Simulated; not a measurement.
# CH6BGa: a spread of methods and bases, part 2 of 2

Gaussian basis; the settings change from run to run. Earlier steps stand in the parts before.

## 7. revPBE/aug-cc-pVTZ

This run has atoms shaken by 0.03 Å.

Input file in.yaml:

```yaml
crystal:
  periodic: [false, false, false]
  atoms:
    - {symbol: B, position_ang: [-1.128080, 0.897483, -1.415573]}
    - {symbol: Ga, position_ang: [0.145705, 0.656555, 0.185147]}
    - {symbol: C, position_ang: [0.737698, -1.117268, 0.844361]}
    - {symbol: H, position_ang: [-2.287672, 0.907527, -1.362814]}
    - {symbol: H, position_ang: [-0.738937, 0.876389, -2.548241]}
    - {symbol: H, position_ang: [0.650385, 1.900867, 0.910254]}
    - {symbol: H, position_ang: [0.326741, -1.948940, 0.470066]}
    - {symbol: H, position_ang: [1.797303, -1.188462, 0.829331]}
    - {symbol: H, position_ang: [0.425825, -1.133785, 2.014986]}
basis:
  gaussian: {orbitals: aug-cc-pVTZ}
hamiltonian: {xc: {name: revPBE}}
output: {forces: true}
```

Started as:

```bash
> dft run in.yaml --threads 2 --pin off --events-out ev --progress --plain --max-ram 20480MiB --backend cuda --devices 0, --max-vram 18GiB
```

Standard output, cut to the lines that bear on the results:

```text
Functional definition: revPBE
  name "revPBE"
  cite "Zhang & Yang, Phys. Rev. Lett. 80, 890 (1998) doi:10.1103/PhysRevLett.80.890"
  cite "Perdew, Burke & Ernzerhof, Phys. Rev. Lett. 77, 3865 (1996) doi:10.1103/PhysRevLett.77.3865"
[...]
1253 factors; their error is unknown
[...]
mean field -54184.51772956 eV, -1991.2442989761 hartree, gradient 4.9e-5 eV, S^2 0.000000; 0 other end points of the search recorded, 0 dependent functions left out
[...]
reference -54184.51781606 eV, -1991.2443021549 hartree; 24, 24 occupied and 265, 265 virtual orbitals, 1253 factors
Total energy: -54184.51781606 eV, -1991.2443021549 hartree
Atom 0 at    -1.128080     0.897483    -1.415573 Å, force     0.767328    -0.445255    -0.219746 eV/Å
Atom 1 at     0.145705     0.656555     0.185147 Å, force    -0.435963    -0.471056    -0.539666 eV/Å
Atom 2 at     0.737698    -1.117268     0.844361 Å, force    -0.191441     3.098057     4.239174 eV/Å
Atom 3 at    -2.287672     0.907527    -1.362814 Å, force    -1.148798     0.148466     0.227602 eV/Å
Atom 4 at    -0.738937     0.876389    -2.548241 Å, force     0.232108     0.161574    -0.215586 eV/Å
Atom 5 at     0.650385     1.900867     0.910254 Å, force     0.444786     0.658631     0.538755 eV/Å
Atom 6 at     0.326741    -1.948940     0.470066 Å, force    -1.721827    -3.216927    -1.866013 eV/Å
Atom 7 at     1.797303    -1.188462     0.829331 Å, force     1.330253    -0.064565     0.035088 eV/Å
Atom 8 at     0.425825    -1.133785     2.014986 Å, force     0.723554     0.131075    -2.199608 eV/Å
Dipole moment:     0.027052    -0.108740     0.024582 e Å
```

Run time: 1.8 s. Hardware: 1 × H100 (card shared with other runs) with 2 threads of AMD EPYC 7R13, shared host; peak host memory 0.83 GiB.

Largest force 5.254 eV/Å, dipole 0.55 D.

## 8. r2SCANh/6-31G

Set apart from the defaults: charge +1, multiplicity 2, high accuracy.

Input file in.yaml:

```yaml
crystal:
  periodic: [false, false, false]
  atoms:
    - {symbol: B, position_ang: [-1.123961, 0.868375, -1.440220]}
    - {symbol: Ga, position_ang: [0.141798, 0.646229, 0.181489]}
    - {symbol: C, position_ang: [0.722990, -1.085896, 0.935277]}
    - {symbol: H, position_ang: [-2.314554, 0.947545, -1.318770]}
    - {symbol: H, position_ang: [-0.718255, 0.934140, -2.567020]}
    - {symbol: H, position_ang: [0.724689, 1.924575, 0.911517]}
    - {symbol: H, position_ang: [0.266486, -1.948339, 0.449762]}
    - {symbol: H, position_ang: [1.810094, -1.169232, 0.844723]}
    - {symbol: H, position_ang: [0.490714, -1.117397, 2.003241]}
basis:
  gaussian: {orbitals: 6-31G}
total_charge: 1
magnetization: {spin_polarized: true, initial_magnetization: 1}
hamiltonian: {xc: {name: r2SCANh}}
accuracy: high
```

Started as:

```bash
> dft run in.yaml --threads 2 --pin off --events-out ev --progress --plain --max-ram 20480MiB --backend cpu
```

Standard output, cut to the lines that bear on the results:

```text
Functional definition: r2SCANh
  name "r2SCANh"
  cite "Bursch, Neugebauer, Ehlert & Grimme, J. Chem. Phys. 156, 134105 (2022) doi:10.1063/5.0086040"
  cite "Furness, Kaplan, Ning, Perdew & Sun, J. Phys. Chem. Lett. 11, 8208 (2020) doi:10.1021/acs.jpclett.0c02405"
  cite "Furness, Kaplan, Ning, Perdew & Sun, J. Phys. Chem. Lett. 11, 9248 (2020) doi:10.1021/acs.jpclett.0c03077"
  parent r2scan
[...]
1327 factors; integrals over basis functions are off by at most 8.1e-9 eV
[...]
mean field -54166.63157931 eV, -1990.5869950781 hartree, gradient 8.6e-8 eV, S^2 0.756115; 3 other end points of the search recorded, 0 dependent functions left out
reference -54166.63158242 eV, -1990.5869951924 hartree; 24, 23 occupied and 35, 36 virtual orbitals, 1327 factors
Total energy: -54166.63158242 eV, -1990.5869951924 hartree
```

It took 8.5 s on 2 threads of AMD EPYC 7R13, shared host; peak memory 0.46 GiB.

⟨S²⟩ 0.756.

## 9. PBE/def2-TZVPP

Set apart from the defaults: D4 dispersion, the search for lower states set to full.

in.yaml, as its differences from that of step 8:

```diff
@@ -13,6 +13,5 @@
 basis:
-  gaussian: {orbitals: 6-31G}
-total_charge: 1
-magnetization: {spin_polarized: true, initial_magnetization: 1}
-hamiltonian: {xc: {name: r2SCANh}}
-accuracy: high
+  gaussian: {orbitals: def2-TZVPP}
+hamiltonian: {xc: {name: PBE}, dispersion: d4}
+scf: {lower_state_search: full}
+output: {forces: true}
```

The command is unchanged.

Standard output, cut to the lines that bear on the results:

```text
Functional definition: PBE
  name "PBE"
  cite "Perdew, Burke & Ernzerhof, Phys. Rev. Lett. 77, 3865 (1996) doi:10.1103/PhysRevLett.77.3865"
  parent pbe
[...]
1071 factors; their error is unknown
[...]
mean field -54177.36798348 eV, -1990.9815506541 hartree, gradient 2.5e-5 eV, S^2 0.000000; 1 other end points of the search recorded, 0 dependent functions left out
[...]
reference -54177.36803121 eV, -1990.9815524078 hartree; 24, 24 occupied and 170, 170 virtual orbitals, 1071 factors
Total energy: -54177.50359682 eV, -1990.9865343522 hartree
Atom 0 at    -1.123961     0.868375    -1.440220 Å, force     0.119218    -0.012264     0.152433 eV/Å
Atom 1 at     0.141798     0.646229     0.181489 Å, force    -0.157609     0.088635    -0.201543 eV/Å
Atom 2 at     0.722990    -1.085896     0.935277 Å, force     0.000133    -0.007539     0.005820 eV/Å
Atom 3 at    -2.314554     0.947545    -1.318770 Å, force    -0.127576     0.006152     0.021780 eV/Å
Atom 4 at    -0.718255     0.934140    -2.567020 Å, force     0.051848     0.004001    -0.117792 eV/Å
Atom 5 at     0.724689     1.924575     0.911517 Å, force     0.046209     0.061068     0.057332 eV/Å
Atom 6 at     0.266486    -1.948339     0.449762 Å, force    -0.092397    -0.144219    -0.101320 eV/Å
Atom 7 at     1.810094    -1.169232     0.844723 Å, force     0.205575    -0.002469    -0.018757 eV/Å
Atom 8 at     0.490714    -1.117397     2.003241 Å, force    -0.045402     0.006636     0.202046 eV/Å
Dipole moment:     0.005867    -0.136832     0.007718 e Å
```

It took 2.8 s on 2 threads of AMD EPYC 7R13, shared host.

Largest force 0.271 eV/Å, dipole 0.66 D.

## 10. SVWN5/def2-TZVPP

Options: multiplicity 3, restricted open-shell orbitals, a point charge of 0.50 e beside it.

in.yaml, as its differences from that of step 9:

```diff
@@ -13,5 +13,5 @@
 basis:
-  gaussian: {orbitals: def2-TZVPP}
-hamiltonian: {xc: {name: PBE}, dispersion: d4}
-scf: {lower_state_search: full}
+  gaussian: {orbitals: def2-TZVPP, point_charges: [{charge: 0.50, position_ang: [5.906, -0.571, 0.382]}]}
+magnetization: {spin_polarized: false, initial_magnetization: 2}
+hamiltonian: {xc: {name: SVWN5}}
 output: {forces: true}
```

Launched as before.

Standard output, cut to the lines that bear on the results:

```text
Functional definition: SVWN5
  name "SVWN5"
  cite "Dirac, Proc. Camb. Phil. Soc. 26, 376 (1930) doi:10.1017/S0305004100016108"
  cite "Slater, Phys. Rev. 81, 385 (1951) doi:10.1103/PhysRev.81.385"
  cite "Vosko, Wilk & Nusair, Can. J. Phys. 58, 1200 (1980) doi:10.1139/p80-159"
[...]
1071 factors; their error is unknown
[...]
mean field -54084.23600968 eV, -1987.5590137438 hartree, gradient 1.9e-6 eV, S^2 2.000000; 7 other end points of the search recorded, 0 dependent functions left out
[...]
reference -54084.23605401 eV, -1987.5590153729 hartree; 25, 23 occupied and 169, 171 virtual orbitals, 1071 factors
Total energy: -54084.23605401 eV, -1987.5590153729 hartree
Atom 0 at    -1.123961     0.868375    -1.440220 Å, force    -0.830498     0.125204    -1.101430 eV/Å
Atom 1 at     0.141798     0.646229     0.181489 Å, force     0.233336    -0.349718     0.462398 eV/Å
Atom 2 at     0.722990    -1.085896     0.935277 Å, force    -0.287797     0.023358    -0.399242 eV/Å
Atom 3 at    -2.314554     0.947545    -1.318770 Å, force    -0.153727    -0.099604     1.120515 eV/Å
Atom 4 at    -0.718255     0.934140    -2.567020 Å, force     1.124203    -0.074141     0.113208 eV/Å
Atom 5 at     0.724689     1.924575     0.911517 Å, force    -0.088547     0.250793    -0.182179 eV/Å
Atom 6 at     0.266486    -1.948339     0.449762 Å, force    -0.110277    -0.187459    -0.130950 eV/Å
Atom 7 at     1.810094    -1.169232     0.844723 Å, force     0.294227     0.124620    -0.159601 eV/Å
Atom 8 at     0.490714    -1.117397     2.003241 Å, force    -0.205496     0.186362     0.280646 eV/Å
Dipole moment:     0.237839    -0.195679     0.427219 e Å
```

Wall time 6.5 s (2 threads of AMD EPYC 7R13, shared host).

Largest force 1.385 eV/Å, dipole 2.53 D.

## 11. The runs in one table

| level | charge | multiplicity | geometry | functions | energy (eV) | time |
| --- | --- | --- | --- | --- | --- | --- |
| B2GP-PLYP/def2-mTZVPP | 0 | 1 | shaken | 104 | -54171.143 | 7.5 s |
| wB97X/cc-pVTZ | 0 | 1 | scaled | 187 | -54188.735 | 7.5 s |
| wPBEh/cc-pVTZ | 0 | 1 | relaxed | 187 | -54180.039 | 3.5 s |
| B97/x2c-TZVPPall | 0 | 1 | shaken | 194 | -54703.184 | 4.5 s |
| BHLYP/def2-mTZVPP | 0 | 1 | shaken | 104 | -54184.949 | 1.7 s |
| revPBE/aug-cc-pVTZ | 0 | 1 | shaken | 289 | -54184.518 | 1.8 s |
| r2SCANh/6-31G | 1 | 2 | relaxed | 59 | -54166.632 | 8.5 s |
| PBE/def2-TZVPP | 0 | 1 | relaxed | 194 | -54177.504 | 2.8 s |
| SVWN5/def2-TZVPP | 0 | 3 | relaxed, point charge | 194 | -54084.236 | 6.5 s |

## 12. Outcome

This closing draws on all 2 parts.

```
                                         quantity                     value
                                             runs                         9
                                         quickest  BHLYP/def2-mTZVPP, 1.7 s
                                          slowest      r2SCANh/6-31G, 8.5 s
spread of total energies, same state and geometry                    2.5 eV
                  dipole, same state and geometry            0.62 to 0.66 D
```

In words: Run time spans a factor of 5, from BHLYP/def2-mTZVPP to r2SCANh/6-31G. The jobs differ in tasks and options as well as level. At the PBE0-D4/def2-TZVP geometry and in the same state, runs without warnings or point charges leave forces up to 0.27 eV/Å (PBE/def2-TZVPP), against 9.4 eV/Å where the atoms were moved.
